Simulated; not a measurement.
# ZrB2: response to strain

ZrB2 is deformed so: equal xx and yy strain of -1 %. What stress and forces result, by LAPW, PAW and all-electron datasets made for the crystal?

Method: DFT PBE, scalar-relativistic.

## (1) The starting structure

It takes space group P6/mmm (No. 191, hexagonal). Conventional cell: a = 3.165 Å, b = 3.165 Å, c = 3.520 Å, α = 90.00°, β = 90.00°, γ = 120.00°. Zr (site symmetry 6/mmm) is surrounded by 12 B at 2.54 Å. B (site symmetry -6m2) has 3 B at 1.83 Å and 6 Zr at 2.54 Å as nearest neighbours.

As a file:

```cif
data_structure
_symmetry_space_group_name_H-M 'P 1'
_symmetry_Int_Tables_number 1
_cell_length_a 3.1650
_cell_length_b 3.1650
_cell_length_c 3.5200
_cell_angle_alpha 90.000
_cell_angle_beta 90.000
_cell_angle_gamma 120.000
_cell_volume 30.54
loop_
_atom_site_label
_atom_site_type_symbol
_atom_site_fract_x
_atom_site_fract_y
_atom_site_fract_z
_atom_site_occupancy
Zr1 Zr 0.00000 0.00000 0.00000 1
B1 B 0.33333 0.66667 0.50000 1
B2 B 0.66667 0.33333 0.50000 1
```

Atoms are numbered in the order of the input: Zr1, B2, B3.

## (2) The deformed structure

Space group P6/mmm before, P6/mmm after.

## (3) LAPW, all electrons

input.yaml reads:

```yaml
crystal:
  lattice:
    - [3.1333498272, 0.0, 0.0]
    - [-1.5666749137, 2.7135605494, 0.0]
    - [0.0, 0.0, 3.52]
  atoms:
    - { symbol: Zr, position: [0.0, 0.0, 0.0] }
    - { symbol: B, position: [0.3333333333, 0.6666666667, 0.5] }
    - { symbol: B, position: [0.6666666667, 0.3333333333, 0.5] }
kpoints:
  mp_grid: { grid: [12, 12, 9] }
  band_path:
    path:
      - [0.0, 0.0, 0.0]
      - [0.5, 0.0, 0.0]
      - [0.3333333333, 0.3333333333, 0.0]
      - [0.0, 0.0, 0.0]
      - [0.0, 0.0, 0.5]
      - [0.5, 0.0, 0.5]
      - [0.3333333333, 0.3333333333, 0.5]
      - [0.0, 0.0, 0.5]
      - [0.5, 0.0, 0.5]
    npoints: 5
scf:
  occupations: { method: fermi_dirac, width: 0.05 }
hamiltonian:
  xc: pbe
  pseudopotentials: { kind: all_electron, lapw: { basis_error: 0.001 } }
output:
  forces: true
  stress: true
  eigenvalues: true
```

Started as:

```bash
dft run input.yaml --threads 1 --pin off --max-ram 6144MiB --backend cpu --events-out ev --progress --plain --runs-dir out
```

Log, shortened:

```text
LAPW: plane waves up to 8.690 Å⁻¹, error target 1.0e-3 eV per atom; small_component_spin mean_spin; B in spheres of 0.905 Å, 5 of its electrons in bands, Dirac shells []; Zr in spheres of 1.234 Å, 30 of its electrons in bands, Dirac shells []
[...]
Pseudopotentials: kind: all_electron
Pseudopotential: Zr, LAPW, valence charge 30, Koelling and Harmon's equation, gaussian nucleus
Pseudopotential: B, LAPW, valence charge 5, Koelling and Harmon's equation, gaussian nucleus
Functional definition: PBE
[...]
Crystal: 3 atoms, lattice volume = 29.929 Å³
Basis set: ecut = 287.73116413499406 eV, 339 PW (Γ), exchange–correlation at level 2
Bands: 24, of which v1, the nominal top of the filled ones, is band 20 counted from 1 (19 counted from 0)
Symmetry: 24 space group operations
Space group: P6/mmm (ITA 191), of the structure as read, at distance tolerance 3.1e-5 Å
k-points: 95 of 1296
[...]
SCF iter   1: F=—  HF=-99283.700553 eV  |F-HF|=—  |Δ(HF+E_count)|=         —  Δρ=7.47e-2  dr2=3.28e0  ethr=8.19e-3  ⟨swp⟩=2.0  Hψ=14954  notcnv=0
[...]
the basis was enlarged: its passes take 60.2 KiB over the memory plan, 1 of 1 planned eigensolver slots
[...]
SCF iter   7: F=-99282.529442 eV  HF=-99282.529442 eV  |F-HF|=4.26e-8  |Δ(HF+E_count)|=   2.94e-6  Δρ=1.01e-5  dr2=3.26e-8  ethr=1.03e-8  ⟨swp⟩=3.0  Hψ=6782  notcnv=0
[...]
NSCF: frozen V_eff on 41 k-points
SCF converged after 7 iterations
Free energy (F): -99282.529442 eV
[...]
E sigma→0 (E₀):  -99282.528495 eV
Entropy (-TS):   -0.001893 eV (-0.631 meV/atom)
Fermi energy:    17.841764 eV
[...]
--- Forces (eV/Å), atoms counted from 1 ---
  atom   1  Zr     0.00000000     0.00000000     0.00000000
  atom   2  B     -0.00000000    -0.00000000     0.00000000
  atom   3  B      0.00000000     0.00000000     0.00000000
[...]
--- Stress (GPa, compression-positive) ---
        8.611472       0.000000       0.000000
        0.000000       8.611472       0.000000
        0.000000       0.000000       6.084118
  P = ⅓ Tr σ = 7.7690 GPa (77.690 kbar)
--- Band table (eV; the first three rows and the last of 95) ---
  k-point 0: bands = ["-380.4962", "-293.3900", "-293.3713", "-293.3713", "-155.4672", "-155.4562", "-150.5435", "-150.5399", "-150.5399", "-150.5251", "-150.5251", "-30.7897", "-9.0024", "-8.3873", "-8.3873", "4.8984", "15.0977", "15.1353", "15.1353", "15.3690", "21.2902", "21.2902", [...]
[...]
```

Run time: 15 s. Hardware: 1 thread of Arm Neoverse V2, shared host; peak memory 0.37 GiB.

This run gives: pressure 7.77 GPa; no gap.

## (4) Frozen-core PAW

input.yaml reads:

```yaml
crystal:
  lattice:
    - [3.1333498272, 0.0, 0.0]
    - [-1.5666749137, 2.7135605494, 0.0]
    - [0.0, 0.0, 3.52]
  atoms:
    - { symbol: Zr, position: [0.0, 0.0, 0.0] }
    - { symbol: B, position: [0.3333333333, 0.6666666667, 0.5] }
    - { symbol: B, position: [0.6666666667, 0.3333333333, 0.5] }
kpoints:
  mp_grid: { grid: [12, 12, 9] }
scf:
  occupations: { method: fermi_dirac, width: 0.05 }
hamiltonian:
  xc: pbe
  pseudopotentials: { kind: paw }
output:
  forces: true
  stress: true
  eigenvalues: true
  efg: { contact_densities: true }
```

Started as:

```bash
dft run input.yaml --threads 1 --pin off --max-ram 6144MiB --backend cpu --events-out ev --progress --plain --runs-dir out
```

Log, shortened:

```text
Zr: output.efg is read without spin–orbit coupling, which moves field gradients at and beside such atoms by some per cent and up to a factor of two; PAW files take it under magnetization.noncollinear and magnetization.spin_orbit
[...]
Pseudopotentials: kind: paw
Pseudopotential: Zr, paw, valence charge 12, recommended cutoff 420 eV (normal)
Pseudopotential: B, paw, valence charge 3, recommended cutoff 420 eV (normal)
Functional definition: PBE
[...]
Crystal: 3 atoms, lattice volume = 29.929 Å³
Basis set: ecut = 420 eV, 563 PW (Γ), exchange–correlation on 48×48×48 points (8 copies of the dense FFT grid, shifted against one another)
Bands: 13, of which v1, the nominal top of the filled ones, is band 9 counted from 1 (8 counted from 0)
Symmetry: 24 space group operations
Space group: P6/mmm (ITA 191), of the structure as read, at distance tolerance 3.1e-5 Å
k-points: 95 of 1296
[...]
--- Stress (GPa, compression-positive) ---
        8.595688       0.000000       0.000000
        0.000000       8.595688       0.000000
        0.000000       0.000000       6.002655
  P = ⅓ Tr σ = 7.7313 GPa (77.313 kbar)
--- PAW observables at the nuclei: V_zz in 10²¹ V/m², potentials from the cell's mean, atoms counted from 1 ---
  atom   1  Zr V_zz =    +4.608322   η = 0.0000   by run symmetry: allowed
            electrostatic potential = -5930.836139 V   contact ρ = 490516.083297 e/Å³
  atom   2  B  V_zz =    +0.091248   η = 0.0000   by run symmetry: allowed
            electrostatic potential = -333.404758 V   contact ρ = 486.160919 e/Å³
  atom   3  B  V_zz =    +0.091248   η = 0.0000   by run symmetry: allowed
            electrostatic potential = -333.404758 V   contact ρ = 486.160919 e/Å³
--- Band table (eV; the first three rows and the last of 95) ---
  k-point 0: bands = ["-32.3128", "-10.5257", "-9.9095", "-9.9095", "3.3732", "13.5727", "13.6124", "13.6124", "13.8461", "19.7637", "19.7637", "20.4852", "20.4852"]
[...]
```

Run time: 2.8 s. Hardware: 1 thread of Arm Neoverse V2, shared host; peak memory 0.36 GiB.

Result: pressure 7.73 GPa; no gap; Vzz Zr1 4.61 (η = 0.00), B2 0.09 (η = 0.00) (10²¹ V/m²).

## (5) Datasets made for this crystal

Edit input.yaml of step 4 so:

```diff
@@ -15,3 +15,3 @@
   xc: pbe
-  pseudopotentials: { kind: paw }
+  pseudopotentials: { kind: all_electron, datasets: crystal }
 output:
```

Started as:

```bash
dft run input.yaml --threads 1 --pin off --max-ram 6144MiB --backend cpu --events-out ev --progress --plain --runs-dir out
```

Log, shortened:

```text
[...]
Zr: output.efg is read without spin–orbit coupling, which moves field gradients at and beside such atoms by some per cent and up to a factor of two; PAW files take it under magnetization.noncollinear and magnetization.spin_orbit
[...]
Pseudopotentials: kind: all_electron
Pseudopotential: Zr, paw, valence charge 12, recommended cutoff 320 eV (normal), Koelling and Harmon's equation, gaussian nucleus
Pseudopotential: B, paw, valence charge 3, recommended cutoff 320 eV (normal), Koelling and Harmon's equation, gaussian nucleus
Functional definition: PBE
[...]
Crystal: 3 atoms, lattice volume = 29.929 Å³
Basis set: ecut = 320 eV, 389 PW (Γ), exchange–correlation on 40×40×48 points (8 copies of the dense FFT grid, shifted against one another)
Bands: 13, of which v1, the nominal top of the filled ones, is band 9 counted from 1 (8 counted from 0)
Symmetry: 24 space group operations
[...]
  atom   3  B      0.00000000     0.00000000     0.00000000
[...]
--- Stress (GPa, compression-positive) ---
        8.608702       0.000000       0.000000
        0.000000       8.608702       0.000000
        0.000000       0.000000       6.087103
  P = ⅓ Tr σ = 7.7682 GPa (77.682 kbar)
--- PAW observables at the nuclei: V_zz in 10²¹ V/m², potentials from the cell's mean, atoms counted from 1 ---
  atom   1  Zr V_zz =    +4.591541   η = 0.0000   by run symmetry: allowed
            electrostatic potential = -5930.750476 V   contact ρ = 490582.886528 e/Å³
  atom   2  B  V_zz =    +0.117761   η = 0.0000   by run symmetry: allowed
            electrostatic potential = -333.446648 V   contact ρ = 486.183019 e/Å³
  atom   3  B  V_zz =    +0.117761   η = 0.0000   by run symmetry: allowed
            electrostatic potential = -333.446648 V   contact ρ = 486.183019 e/Å³
--- Band table (eV; the first three rows and the last of 95) ---
  k-point 0: bands = ["-30.7893", "-9.0019", "-8.3871", "-8.3871", "4.8984", "15.0978", "15.1352", "15.1352", "15.3690", "21.2904", "21.2904"]
[...]
```

It took 7.7 s on 1 thread of Arm Neoverse V2, shared host; peak memory 0.45 GiB.

In short: pressure 7.77 GPa; no gap; Vzz Zr1 4.59 (η = 0.00), B2 0.12 (η = 0.00) (10²¹ V/m²).

## (6) Side by side

Stress (GPa, compression positive):

| method | xx | yy | zz | yz | xz | xy |
| --- | --- | --- | --- | --- | --- | --- |
| LAPW | 8.61 | 8.61 | 6.08 | 0.00 | 0.00 | 0.00 |
| PAW | 8.60 | 8.60 | 6.00 | 0.00 | 0.00 | 0.00 |
| crystal datasets | 8.61 | 8.61 | 6.09 | 0.00 | 0.00 | 0.00 |

| method | pressure (GPa) | Vzz Zr1 (10²¹ V/m²) | Vzz B2 (10²¹ V/m²) | SCF cycles, all passes |
| --- | --- | --- | --- | --- |
| LAPW | 7.77 | – | – | 7 |
| PAW | 7.73 | 4.61 | 0.09 | 6 |
| crystal datasets | 7.77 | 4.59 | 0.12 | 9 |

## (7) Outcome

| quantity | value |
| --- | --- |
| pressure | LAPW 7.77, PAW 7.73, crystal datasets 7.77 GPa |
| largest shear or deviatoric stress (LAPW) | 1.68 GPa |

**Reading.** The largest part of the stress beyond the pressure is 1.68 GPa in size, in the zz component; the atoms are carried along and not relaxed. No run of the undeformed cell stands beside it, so the pressure holds what the given cell had before the change. PAW: stress within 0.08 GPa of LAPW. Crystal datasets: stress within 0.01 GPa of LAPW.
